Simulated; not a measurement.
Program: an electronic-structure code.

The input (input.yaml):

```yaml
accuracy: low
crystal:
  lattice:
    - [-4.187884, 4.187884, 4.187884]
    - [4.187884, -4.187884, 4.187884]
    - [4.187884, 4.187884, -4.187884]
  atoms:
    - { symbol: Ti, position: [0.42688368, 0.20342408, 0.22611725] }
    - { symbol: Ti, position: [0.25410695, 0.27412158, 0.49307976] }
    - { symbol: Ti, position: [0.22994563, 0.50801289, 0.2478265] }
    - { symbol: In, position: [-0.00183274, 0.00283702, -0.00166226] }
    - { symbol: "N", position: [0.51053989, 0.54953391, 0.52482508] }
    - { symbol: Ti, position: [-0.01328053, 0.75424329, 0.2219399] }
    - { symbol: Ti, position: [0.73549582, 0.72948969, 0.45868954] }
    - { symbol: Ti, position: [0.78789424, 0.04519423, 0.278978] }
    - { symbol: In, position: [0.485228, 0.47433055, -0.00542483] }
    - { symbol: "N", position: [-0.00790102, -0.00804956, 0.47695091] }
    - { symbol: Ti, position: [0.03330721, 0.2683987, 0.77280356] }
    - { symbol: Ti, position: [0.76751013, 0.22031829, -0.044118] }
    - { symbol: Ti, position: [0.74293415, 0.50524359, 0.74859244] }
    - { symbol: In, position: [0.48451561, 0.02767083, 0.52843662] }
    - { symbol: "N", position: [0.01522081, 0.51953815, -0.00722328] }
    - { symbol: Ti, position: [0.46561945, 0.74402681, 0.72848606] }
    - { symbol: Ti, position: [0.35623357, 0.7773954, 0.10666195] }
    - { symbol: Ti, position: [0.22911029, 0.01851813, 0.71758825] }
    - { symbol: In, position: [-0.04179041, 0.47032349, 0.45181388] }
    - { symbol: "N", position: [0.5002092, 0.01052965, -0.0051067] }
    - { symbol: Ti, position: [0.13114279, 0.74144925, 0.83408749] }
basis:
  ecutwfc: 30.0
kpoints:
  mp_grid: { grid: [3, 3, 3] }
hamiltonian:
  xc: pbe
  dispersion: d3bj
scf:
  occupations: { method: fermi_dirac, width: 0.05 }
  lower_state_search: "off"
  max_iter: 62
md:
  timestep: 1.5
  n_steps: 25
  ensemble: nvt_langevin
  temperature: 2100.0
  initial_velocities: maxwell_boltzmann
  seed: 365111
  friction: 0.02
```

Run as:

```bash
$ dft run input.yaml --threads 4 --pin off --max-ram 10240MiB --backend cpu --events-out ev --progress --plain --runs-dir out
```

Q: What happens when this is run?

A: The program refused the input.

```
Error: inconsistent input (basis.ecutwfc, kpoints): the smallest per-k basis holds n_pw = 87 plane waves (k-point 0, counted from 0 among those solved) but the deck needs at least 115 band(s) per channel, and no run solves more bands than the smallest per-k basis has plane waves; raise basis.ecutwfc until the smallest per-k basis, which caps the automatic band count, holds at least 115 plane waves
```

Run time: the PBE-D3(BJ) dynamics run behind this (21 atoms in its input) lasted 0.64 s of wall time on 4 threads of Intel Xeon Platinum 8488C (Sapphire Rapids), with a peak memory of 0.081 GiB. The host was shared, and the program was a development build.
